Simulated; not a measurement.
# Nb2O5: As on a Nb site, part 2 of 4

What does As on a Nb site do to the electrons of Nb2O5 (C2/m host)? The defect is relaxed in a supercell and its densities are compared with the perfect crystal's.

DFT PBE, scalar-relativistic, plane waves, PAW. Earlier steps stand in the parts before.

## Step 3: Relaxing the defect cell

Atoms within 3.2 Å of the site are nudged at random by about 0.03 Å, and the nearest get small starting moments, so that symmetry and spin can break.

Edit input.yaml of step 2 so:

```diff
@@ -6,3 +6,3 @@
   atoms:
-    - { symbol: Nb, position: [0.835875, 0.542832, 0.155323] }
+    - { symbol: As, position: [0.8379003735, 0.5467780197, 0.1577676348], spin: 0.5 }
     - { symbol: Nb, position: [0.169207, 0.876166, 0.488657] }
@@ -18,5 +18,5 @@
     - { symbol: Nb, position: [0.164125, 0.457168, 0.844677] }
-    - { symbol: O, position: [0.98758, 0.689504, 0.080729] }
+    - { symbol: O, position: [0.9777800646, 0.6863847376, 0.081537461], spin: 0.5 }
     - { symbol: O, position: [0.320914, 0.022837, 0.414062] }
-    - { symbol: O, position: [0.654246, 0.356171, 0.247396] }
+    - { symbol: O, position: [0.6553517195, 0.3527558984, 0.2499522534] }
     - { symbol: O, position: [0.654246, 0.356171, 0.747396] }
@@ -32,3 +32,3 @@
     - { symbol: O, position: [0.333334, 0.333333, 0.333333] }
-    - { symbol: O, position: [0.666666, 0.666667, 0.166667] }
+    - { symbol: O, position: [0.6697931532, 0.6707420665, 0.1700140088], spin: 0.5 }
     - { symbol: O, position: [0.666666, 0.666667, 0.666667] }
@@ -38,3 +38,3 @@
     - { symbol: O, position: [0.64642, 0.016625, 0.334239] }
-    - { symbol: O, position: [0.979754, 0.349958, 0.167572] }
+    - { symbol: O, position: [0.9845264867, 0.3509863988, 0.1685529315] }
     - { symbol: O, position: [0.979754, 0.349958, 0.667572] }
@@ -44,6 +44,8 @@
     - { symbol: O, position: [0.686912, 0.316709, 0.499095] }
-    - { symbol: O, position: [0.020246, 0.650042, 0.332428] }
+    - { symbol: O, position: [0.0188339469, 0.6444136764, 0.3352638256], spin: 0.5 }
     - { symbol: O, position: [0.020246, 0.650042, 0.832428] }
     - { symbol: O, position: [0.35358, 0.983375, 0.665761] }
-    - { symbol: O, position: [0.686912, 0.316709, 0.999095] }
+    - { symbol: O, position: [0.6781567682, 0.3135530254, 0.9981793523], spin: 0.5 }
+magnetization:
+  spin_polarized: true
 basis:
@@ -61,5 +63,10 @@
   stress: false
-  eigenvalues: true
+  eigenvalues: false
   bader: false
-  write_density: true
+  write_density: false
   volumetric_format: npy
+  populations: true
+relax:
+  adjacent_minimum: "off"
+  max_steps: 30
+  f_tol: 0.05
```

Started as:

```sh
$ dft run input.yaml --threads 4 --pin off --max-ram 10240MiB --backend cpu --events-out ev --progress --plain --runs-dir out
```

The log of the run:

```text
settings of this run that can trade accuracy for cost: output.eigenvalues: false. Do not mix this run's numbers with those of runs without the same settings; the input reference describes each key
Warning: RAYON_NUM_THREADS=4 ignored (pool sized by the plan → 4); use --threads N
Engine: dft, aarch64-unknown-linux-gnu
Pseudopotentials: kind: paw
Pseudopotential: As, paw, valence charge 15, recommended cutoff 420 eV (normal), As.paw
Pseudopotential: Nb, paw, valence charge 13, recommended cutoff 420 eV (normal), Nb.paw
Pseudopotential: O, paw, valence charge 6, recommended cutoff 420 eV (normal), O.paw
Functional definition: PBE
  parameter kappa = 0.804
  parameter beta = 0.06672455060314922
  exchange = pbe_x(kappa = kappa, mu = beta*pi^2/3)
  correlation = pbe_c(beta = beta)
Crystal: 42 atoms, lattice volume = 605.062 Å³
Basis set: ecut = 420 eV, 11793 PW (Γ), exchange–correlation on 108×108×150 points (8 copies of the dense FFT grid, shifted against one another)
Bands: 213, of which v1, the nominal top of the filled ones, is band 169 counted from 1 (168 counted from 0)
Symmetry: 1 space group operations
Space group: P1 (ITA 1), of the structure as read, at distance tolerance 8.5e-5 Å
Magnetic group: BNS 1.1 (UNI 1), of the structure as read, at distance tolerance 8.5e-5 Å
k-points: 4
Non-local potential: As, projectors of the file, l = 0: 2, l = 1: 2, l = 2: 3, l = 3: 1
Non-local potential: Nb, projectors of the file, l = 0: 3, l = 1: 2, l = 2: 2, l = 3: 1
Non-local potential: O, projectors of the file, l = 0: 2, l = 1: 2, l = 2: 1
PAW form: soft (Blöchl's): semilocal exchange-correlation on the pseudo side does not see the compensation charge
PAW one-centre angular grid: As, 590 points (default); XC on 64 Gauss nodes
PAW one-centre angular grid: Nb, 590 points (default); XC on 64 Gauss nodes
PAW one-centre angular grid: O, 110 points (default); XC on 64 Gauss nodes
Initial density: superposition of atomic densities (chi_scale 0.1, normalization cell, long waves kept (reshape's long-wave potential 0.24 eV rms))
Starting moments: Σ|m| = 2.5 μB on 5 of 42 sites
Initial wavefunctions: pseudopotential atomic-orbital guess
Functional: x = pbe(κ = 0.804, μ = 0.2195149727645171), c = pbe(β = 0.06672455060314922)
SCF iter   1: F=—  HF=-71989.202411 eV  |F-HF|=—  |Δ(HF+E_count)|=         —  Δρ=4.85e-2 (↑4.85e-2 ↓4.65e-2)  dr2=6.11e1  dr2_m=5.10e-1  M=0.000 μB ∫|m|=0.917 μB  β_m=0.30  ethr=3.10e-3  ⟨swp⟩=5.5  Hψ=5774  notcnv=0  defer=98
Mixer restart at iter 1: flushing history
preconditioner: auto → Resta (q_TF=auto, 2.476 Å⁻¹)  ε∞=5.1  [insulator: Δε(μ)=0.258 eV  Ē_g=11.510 eV  σ=0.050 eV  W_gap=1.00  n_scr=152 (ndim 8)  ℏωp=23.4 eV  f_vac=0.102  D(μ)=0.01/eV (n_scr^D=0)  ε∞_Penn≈5.1]
spin=Collinear: Resta preconditioning applied to the charge; magnetization (m = ρ↑ − ρ↓) channel mixes plain (no charge-response kernel on spin).
SCF iter   2: F=—  HF=-71980.205743 eV  |F-HF|=—  |Δ(HF+E_count)|=    9.00e0  Δρ=2.41e-2 (↑2.38e-2 ↓2.41e-2)  dr2=1.14e1  dr2_m=3.34e-1  M=0.000 μB ∫|m|=0.611 μB  β_m=0.38  ethr=3.10e-3  ⟨swp⟩=2.0  Hψ=2971  notcnv=0  defer=291
SCF iter   3: F=—  HF=-71982.371926 eV  |F-HF|=—  |Δ(HF+E_count)|=    2.17e0  Δρ=1.50e-2 (↑1.33e-2 ↓1.50e-2)  dr2=2.50e0  dr2_m=1.32e-1  M=0.000 μB ∫|m|=0.325 μB  β_m=0.62  ethr=3.10e-3  ⟨swp⟩=2.0  Hψ=2020  notcnv=0  defer=292
SCF iter   4: F=—  HF=-71984.474063 eV  |F-HF|=—  |Δ(HF+E_count)|=    2.10e0  Δρ=4.77e-3 (↑4.77e-3 ↓4.44e-3)  dr2=4.39e-1  dr2_m=4.08e-3  M=0.000 μB ∫|m|=0.083 μB  β_m=0.59  ethr=7.39e-4  ⟨swp⟩=3.0  Hψ=2732  notcnv=0  defer=292
SCF iter   5: F=—  HF=-71984.446535 eV  |F-HF|=—  |Δ(HF+E_count)|=   2.75e-2  Δρ=2.20e-3 (↑2.20e-3 ↓1.91e-3)  dr2=1.17e-1  dr2_m=8.29e-4  M=0.000 μB ∫|m|=0.045 μB  β_m=0.65  ethr=1.30e-4  ⟨swp⟩=2.2  Hψ=2658  notcnv=0  defer=291
SCF iter   6: F=—  HF=-71984.474093 eV  |F-HF|=—  |Δ(HF+E_count)|=         —  Δρ=1.08e-3 (↑9.92e-4 ↓1.08e-3)  dr2=3.71e-2  dr2_m=1.87e-4  M=0.000 μB ∫|m|=0.019 μB  β_m=0.65  ethr=3.46e-5  ⟨swp⟩=2.1  Hψ=2691  notcnv=0  defer=290
SCF iter   7: F=—  HF=-71984.480994 eV  |F-HF|=—  |Δ(HF+E_count)|=   6.90e-3  Δρ=6.05e-4 (↑6.05e-4 ↓5.94e-4)  dr2=1.25e-2  dr2_m=1.88e-5  M=0.000 μB ∫|m|=0.007 μB  β_m=0.61  ethr=1.10e-5  ⟨swp⟩=2.0  Hψ=2572  notcnv=0  defer=290
SCF iter   8: F=—  HF=-71984.482678 eV  |F-HF|=—  |Δ(HF+E_count)|=   1.68e-3  Δρ=2.45e-4 (↑2.45e-4 ↓2.43e-4)  dr2=3.12e-3  dr2_m=4.03e-6  M=0.000 μB ∫|m|=0.004 μB  β_m=0.79  ethr=3.70e-6  ⟨swp⟩=2.0  Hψ=2444  notcnv=0  defer=290
SCF iter   9: F=—  HF=-71984.486285 eV  |F-HF|=—  |Δ(HF+E_count)|=   3.61e-3  Δρ=2.31e-4 (↑2.31e-4 ↓2.31e-4)  dr2=1.52e-3  dr2_m=4.65e-7  M=0.000 μB ∫|m|=0.001 μB  β_m=0.63  ethr=9.24e-7  ⟨swp⟩=2.0  Hψ=2421  notcnv=0  defer=290
SCF iter  10: F=—  HF=-71984.486635 eV  |F-HF|=—  |Δ(HF+E_count)|=   3.51e-4  Δρ=6.76e-5 (↑6.76e-5 ↓5.89e-5)  dr2=1.25e-4  dr2_m=4.06e-7  M=0.000 μB ∫|m|=0.001 μB  β_m=0.69  ethr=4.49e-7  ⟨swp⟩=2.0  Hψ=2395  notcnv=0  defer=290
SCF iter  11: F=—  HF=-71984.486745 eV  |F-HF|=—  |Δ(HF+E_count)|=   1.09e-4  Δρ=3.08e-5 (↑2.87e-5 ↓3.08e-5)  dr2=2.27e-5  dr2_m=3.74e-7  M=0.000 μB ∫|m|=0.001 μB  β_m=0.72  ethr=3.70e-8  ⟨swp⟩=2.0  Hψ=2968  notcnv=0  defer=290
SCF iter  12: F=-71984.486767 eV  HF=-71984.486768 eV  |F-HF|=9.97e-7  |Δ(HF+E_count)|=   2.30e-5  Δρ=1.83e-5 (↑1.83e-5 ↓1.62e-5)  dr2=7.10e-6  dr2_m=4.56e-8  M=0.000 μB ∫|m|=0.000 μB  ethr=6.71e-9  ⟨swp⟩=2.0  Hψ=4272  notcnv=0
WARN: the starting moments were not kept: the SCF closed with an absolute magnetisation of 3.3e-4 μB, where they sum to 2.5 μB in size (5 sites). That is at most 0.1 of that sum. Measured as dr2_m measures the in/out step, that magnetisation stands 1.2e-8 eV from none, at or under the dr2_threshold of 6.3e-5 eV: it is no larger than a step whose dr2_m would equal this threshold. The system may hold no moment; this SCF shows only that its start led to no more than that. To try another start: raise the starting moments (crystal.atoms[].spin, magnetization.per_species, magnetization.initial_magnetization, or on a non-collinear deck that types none of these the spinor_matrix: blocks that start its atoms; where the total moment is fixed, keep their sum and leave initial_magnetization as it is; typed ones take the place of any that the run laid by itself, positive ones on a crystal's lanthanoids without a Hubbard term where scf.initial_density.shell_occupations: [] is typed) or, if the notice of its spin-set hold's release reads "site moments contracting" or "site moments show no strong build", lengthen the hold (scf.mixing.spin_hold: { on: { confirm: 4 } }). Each may lead to a state that holds a moment. A second SCF, from the converged charge density, with the starting moments and any scf.initial_density.shell_occupations laid on it anew, would have followed, and was not run: the deck does not ask for one (magnetization.retry_lost_moments is false, the default). To let it run, set magnetization.retry_lost_moments: true and run the deck again, where that key's refused combinations let it; where memory then withholds it, that run's warning says so.
SCF 1 converged in 12 iterations: F = -71984.486767 eV  dr2 = 7.10e-6
relax step   1: F+E_penalty+E_count = -71984.48676673 eV  Δ(F+E_penalty+E_count) = +0.000e0 eV  max|allowed force component| = 1.915e0 eV/Å  Δτ_max = 0.0000 Å  (12 SCF iters, dr2 threshold 6.25e-5 eV, accepted)
[... 15 lines left out ...]
relax step   2: F+E_penalty+E_count = -71985.00751343 eV  Δ(F+E_penalty+E_count) = -5.207e-1 eV  max|allowed force component| = 9.304e-1 eV/Å  Δτ_max = 0.0962 Å  (7 SCF iters, dr2 threshold 1.00e-4 eV, accepted)
[... 22 lines left out ...]
relax step   4: F+E_penalty+E_count = -71985.20325148 eV  Δ(F+E_penalty+E_count) = -5.512e-2 eV  max|allowed force component| = 4.384e-1 eV/Å  Δτ_max = 0.0556 Å  (6 SCF iters, dr2 threshold 1.00e-4 eV, accepted)
[... 23 lines left out ...]
relax step   6: F+E_penalty+E_count = -71985.21503268 eV  Δ(F+E_penalty+E_count) = -3.333e-3 eV  max|allowed force component| = 2.448e-1 eV/Å  Δτ_max = 0.0430 Å  (6 SCF iters, dr2 threshold 4.05e-5 eV, accepted)
[... 24 lines left out ...]
relax step   8: F+E_penalty+E_count = -71985.22518548 eV  Δ(F+E_penalty+E_count) = -5.680e-6 eV  max|allowed force component| = 4.778e-2 eV/Å  Δτ_max = 0.0000 Å  (6 SCF iters, accepted)
SCF converged after 6 iterations
Magnetization: 0.0000 μB (169.0000 up, 169.0000 down)
Absolute magnetization: 0.0000 μB (∫|ρ↑−ρ↓|, with the PAW one-centre terms)
Spin contamination: 0.0000 ħ² per cell (⟨S²⟩ above its minimum at these occupations)
Per-site moments (μB) at R_I (Å): [(-1.110170696651412e-8, 0.7081974019592144), (1.0462739048786233e-8, 0.7334998634986742), (2.350788486870884e-8, 0.7538421347107139), (2.300958128515701e-9, 0.7305877674915627), (1.174830138751413e-10, 0.7299387301009383), (-8.50729204782029e-9, 0.7355727342649346), (-3.948914442756996e-10, 0.736708014794847), (1.0419287950567517e-9, 0.7320785607660906), (1.1703996892620977e-8, 0.7362017773129713), (1.8969291004277232e-9, 0.7308745229124237), (-9.853105442243972e-10, 0.7336193176842288), (-1.423013530328778e-9, 0.7334301242264928), (1.0695127958749262e-7, 0.7081974019592144), (-1.79347108085809e-8, 0.7334998634986742), (-7.070518904683949e-8, 0.7538421347107139), (-2.0838889329102135e-8, 0.7305877674915627), (3.614261909148857e-9, 0.7299387301009383), (4.105992206601099e-9, 0.7355727342649346), (4.199717337422987e-9, 0.736708014794847), (-2.5455138582029816e-9, 0.7320785607660906), (-4.548433721749498e-9, 0.7362017773129713), (-4.251434418876382e-9, 0.7308745229124237), (-8.41004380155547e-10, 0.7336193176842288), (4.323357666005659e-9, 0.7334301242264928), (1.3545774863028353e-9, 0.7828671469631986), (4.9932289764032e-9, 0.7872675649644326), (-2.461019405316268e-8, 0.7622792746512962), (-3.743380372613421e-9, 0.7935362736950485), (-4.899965320357788e-9, 0.7847818212032233), (-3.5314045823311217e-9, 0.7853080162849255), (-1.1539878441658707e-9, 0.8234386228762168), (2.5722079609046074e-9, 0.8225428433029617), (2.974611801423705e-9, 0.825781162864443), (1.1432625681813627e-9, 0.8285495048903795), (-2.2958133975513444e-9, 0.820320865171426), (3.081768525719837e-9, 0.8206736320884551), (1.28941950871503e-9, 0.8121754748531569), (4.215790008379512e-9, 0.830263719262301), (-1.6020489052329475e-8, 0.795386272763694), (-3.2385384749391445e-9, 0.8287136080737929), (5.711490108075369e-9, 0.8377547820199065), (-1.929081719061103e-8, 0.7919660878013473)]
Free energy (F): -71985.225185 eV
Harris-Foulkes:  -71985.225185 eV  (|F-HF|=7.63e-9)
Internal energy: -71985.225185 eV  (E = F + TS)
E sigma→0 (E₀):  -71985.225185 eV
Fermi energy:    6.977606 eV
--- Per-component energies (eV) ---
  E_band       = -3133.827176
  E_kinetic    = 9644.784441
  E_local      = -29739.819598  (includes V_loc(G=0)·N_el)
  E_nonlocal   = 2038.005344
  E_hartree    = 11075.864284
  E_xc         = -4205.018390
  E_vxc        = -5219.153390  (∫ρ·V_xc dr)
  E_paw        = -40371.780218  (= ΣΔE_a)
  E_vpaw       = -2009.444040  (= ΣTr[D̂ρ^β])
  E_aug_tail   = 0.073310  (compensation charges beyond the density's cutoff)
  E_ewald      = -20427.334358
  E_smearing   = -0.000000  (= −TS)
  E_closure    = -0.000000  (closes the sum)
  Σ components = -71985.225185   (vs F -71985.225185, Δ=0.00e0)
--- Forces (eV/Å), atoms counted from 1 ---
  atom   1  As     0.01856933    -0.00199799     0.01082057
  atom   2  Nb     0.00733410    -0.00789676     0.01102282
  atom   3  Nb    -0.00148648    -0.04778158     0.00555708
  atom   4  Nb    -0.00195885    -0.00325472    -0.02786413
  atom   5  Nb     0.00397501     0.02813545    -0.00482882
  atom   6  Nb    -0.01980430     0.02076738     0.00007784
  atom   7  Nb     0.01177855     0.00646390    -0.01197247
  atom   8  Nb    -0.01670557    -0.02473449     0.00952277
  atom   9  Nb     0.00356417    -0.02047350     0.00857949
  atom  10  Nb    -0.01913665     0.00098524    -0.01103640
  atom  11  Nb     0.00370755    -0.00225408     0.01107780
  atom  12  Nb     0.00070826     0.04175218    -0.01739374
  atom  13  O     -0.00713048     0.00114196    -0.01075513
  atom  14  O     -0.00463765     0.00442560    -0.00699467
  atom  15  O      0.00481487    -0.00420639    -0.01213715
  atom  16  O     -0.00220702    -0.00437255     0.01704189
  atom  17  O     -0.00138673    -0.00035246    -0.00667557
  atom  18  O      0.00581728    -0.00187596     0.01680142
  atom  19  O     -0.00518770     0.00157510    -0.00749478
  atom  20  O      0.00097584     0.00166560    -0.00858979
  atom  21  O     -0.00813880    -0.00178787    -0.01375260
  atom  22  O      0.00573582    -0.00433013     0.01099422
  atom  23  O      0.00663000     0.00309663     0.00351555
  atom  24  O      0.00463435    -0.00204696     0.01877169
  atom  25  O      0.00129290    -0.00383430     0.00288689
  atom  26  O      0.01529591     0.00551141    -0.00251076
  atom  27  O      0.00204045     0.01994687    -0.00135904
  atom  28  O      0.00605583    -0.00494197     0.00592066
  atom  29  O     -0.00789268     0.00045588    -0.00022540
  atom  30  O     -0.01381676    -0.00481843     0.00869141
  atom  31  O      0.00448341    -0.01203907    -0.00282070
  atom  32  O      0.00115099     0.01978267    -0.00351792
  atom  33  O      0.00004808     0.01896863    -0.00208158
  atom  34  O     -0.00091556    -0.01106351     0.00040601
  atom  35  O      0.00211490     0.01769404     0.00176968
  atom  36  O      0.00812377    -0.01678766     0.00852989
  atom  37  O     -0.00754914     0.01031458     0.00380396
  atom  38  O      0.00109893     0.01199843    -0.00833053
  atom  39  O      0.00503639     0.00084478     0.00696838
  atom  40  O      0.00163205    -0.02723749    -0.00164823
  atom  41  O     -0.00025985    -0.00199758    -0.00226010
  atom  42  O     -0.00840570    -0.00541692     0.00159930
  max |Σ_I F_I| component: 1.10e-4 eV/Å
--- Relaxed structure (8 steps of the walk, 8 accepted, 0 SCFs on fresh bases) ---
  F+E_penalty+E_count = -71985.22518548 eV   max|allowed force component| = 4.778e-2 eV/Å
  atoms:
    - { symbol: As, position: [0.8366893106085757, 0.5323880369055403, 0.15797694617855107] }
    - { symbol: Nb, position: [0.16898022052519987, 0.8797718886080274, 0.48496689003879523] }
    - { symbol: Nb, position: [0.5086222656556518, 0.21295314636106943, 0.316228438888265] }
    - { symbol: Nb, position: [0.4975972467305527, 0.21019388069550587, 0.8262374194753647] }
    - { symbol: Nb, position: [0.8342522243817215, 0.5443294709942841, 0.6562980041898073] }
    - { symbol: Nb, position: [0.15781451195306417, 0.8653314264869033, 0.9982808396794931] }
    - { symbol: Nb, position: [0.8289807580812678, 0.12443082967084249, 0.011182133772189212] }
    - { symbol: Nb, position: [0.16990736631611145, 0.46252088888810156, 0.3422141889162574] }
    - { symbol: Nb, position: [0.5142430950879386, 0.7833570979263336, 0.1765231253416718] }
    - { symbol: Nb, position: [0.4945625803519468, 0.7929425087211339, 0.6773580011219896] }
    - { symbol: Nb, position: [0.8316758842435648, 0.12575352115317903, 0.5100570915050632] }
    - { symbol: Nb, position: [0.1606368338774119, 0.45735831538855004, 0.8460718503769504] }
    - { symbol: O, position: [0.978020590866313, 0.6758039233052647, 0.08677084929949291] }
    - { symbol: O, position: [0.3213421259068895, 0.028473847736232738, 0.41427597108877895] }
    - { symbol: O, position: [0.6663469899198469, 0.36359384592172217, 0.24305185998221412] }
    - { symbol: O, position: [0.6427104701749493, 0.3521861425788442, 0.7494555148918307] }
    - { symbol: O, position: [0.9828989670174646, 0.6905200832244422, 0.5835296046996122] }
    - { symbol: O, position: [0.3027717082624398, 0.009007371459751501, 0.9207758978641634] }
    - { symbol: O, position: [0.681000536725563, 0.9787261951502463, 0.08656167663987008] }
    - { symbol: O, position: [0.026132313815214137, 0.31352169560884313, 0.4165362754384308] }
    - { symbol: O, position: [0.35926091037736774, 0.6475225552311239, 0.25283138887079726] }
    - { symbol: O, position: [0.345913676199453, 0.6449941615621174, 0.7495096597370794] }
    - { symbol: O, position: [0.6833792781527002, 0.9808776123361346, 0.5847688221867684] }
    - { symbol: O, position: [0.00997839766145614, 0.30726872575114844, 0.9168861423236208] }
    - { symbol: O, position: [-0.0011817735760458426, 0.004084766373927696, 0.009580067763845287] }
    - { symbol: O, position: [0.33784355263134425, 0.3333615085587255, 0.3237254608416438] }
    - { symbol: O, position: [0.6789740089576995, 0.6572961317748629, 0.16872775661107217] }
    - { symbol: O, position: [0.6636695203999904, 0.6684799283256336, 0.6667452635018986] }
    - { symbol: O, position: [0.0014222496261915296, 0.0018430404402450251, 0.49895699995920956] }
    - { symbol: O, position: [0.3264480136106965, 0.32939017300655404, 0.8335058224896865] }
    - { symbol: O, position: [0.3170939730024369, 0.6775081534180796, 0.0026799429790290707] }
    - { symbol: O, position: [0.6547958484366291, 0.017934347649120115, 0.33233344513209073] }
    - { symbol: O, position: [0.9718628841958634, 0.36195004457330165, 0.1666352040410952] }
    - { symbol: O, position: [0.9787309197085879, 0.3516863302782645, 0.6663429192421777] }
    - { symbol: O, position: [0.311591146465655, 0.6859906621876642, 0.4974606299785018] }
    - { symbol: O, position: [0.6424479886415537, 0.0186384317678866, 0.8374025726045845] }
    - { symbol: O, position: [0.35814473327826507, 0.9834516771297819, 0.1692354987177893] }
    - { symbol: O, position: [0.6876968062318444, 0.3190599747473026, 0.4953688157416828] }
    - { symbol: O, position: [0.012954912287158664, 0.6477344186947327, 0.3281842506564982] }
    - { symbol: O, position: [0.013434699378587045, 0.644382806749501, 0.8346952521787159] }
    - { symbol: O, position: [0.3496030932453908, 0.9836445497038618, 0.6656184028714879] }
    - { symbol: O, position: [0.6818126731854883, 0.32346670575521186, 1.0065105695819314] }
--- Löwdin populations: 42 sites ---
  site symbol       q [e]    m [muB]
     0     As     13.1489    -0.0000
     1     Nb     11.4176     0.0000
     2     Nb     11.4145     0.0000
     3     Nb     11.4203     0.0000
     4     Nb     11.4227     0.0000
     5     Nb     11.4300    -0.0000
     6     Nb     11.4190    -0.0000
     7     Nb     11.4143     0.0000
     8     Nb     11.4228     0.0000
     9     Nb     11.4199     0.0000
    10     Nb     11.4218    -0.0000
    11     Nb     11.4196    -0.0000
    12      O      6.7413     0.0000
    13      O      6.4990    -0.0000
    14      O      6.5165    -0.0000
    15      O      6.5002    -0.0000
    16      O      6.4986     0.0000
    17      O      6.5114     0.0000
    18      O      6.5187     0.0000
    19      O      6.5061    -0.0000
    20      O      6.5193    -0.0000
    21      O      6.4991    -0.0000
    22      O      6.5163    -0.0000
    23      O      6.5092     0.0000
    24      O      6.5439     0.0000
    25      O      6.5523     0.0000
    26      O      6.5998    -0.0000
    27      O      6.5590    -0.0000
    28      O      6.5418    -0.0000
    29      O      6.5433    -0.0000
    30      O      6.6370    -0.0000
    31      O      6.6410     0.0000
    32      O      6.6337     0.0000
    33      O      6.6439     0.0000
    34      O      6.6282    -0.0000
    35      O      6.6316     0.0000
    36      O      6.6171     0.0000
    37      O      6.6441     0.0000
    38      O      6.6741    -0.0000
    39      O      6.6367    -0.0000
    40      O      6.6505     0.0000
    41      O      6.6789    -0.0000
  spilling = 0.005433 (of n_electrons = 338.000000)
settings of this run that can trade accuracy for cost: output.eigenvalues: false. Do not mix this run's numbers with those of runs without the same settings; the input reference describes each key
```

It took 4.8 min on 4 threads of Arm Neoverse N1, shared host; peak memory 2.7 GiB.

| step | energy from step 1 (eV) | largest force component (eV/Å) |
| --- | --- | --- |
| 1 | 0.000 | 1.915 |
| 2 | -0.521 | 0.930 |
| 3 | -0.661 | 0.816 |
| 4 | -0.716 | 0.438 |
| 5 | -0.725 | 0.374 |
| 6 | -0.728 | 0.245 |
| 7 | -0.738 | 0.048 |
| 8 | -0.738 | 0.048 |

(Continued in part 3 of 4.)
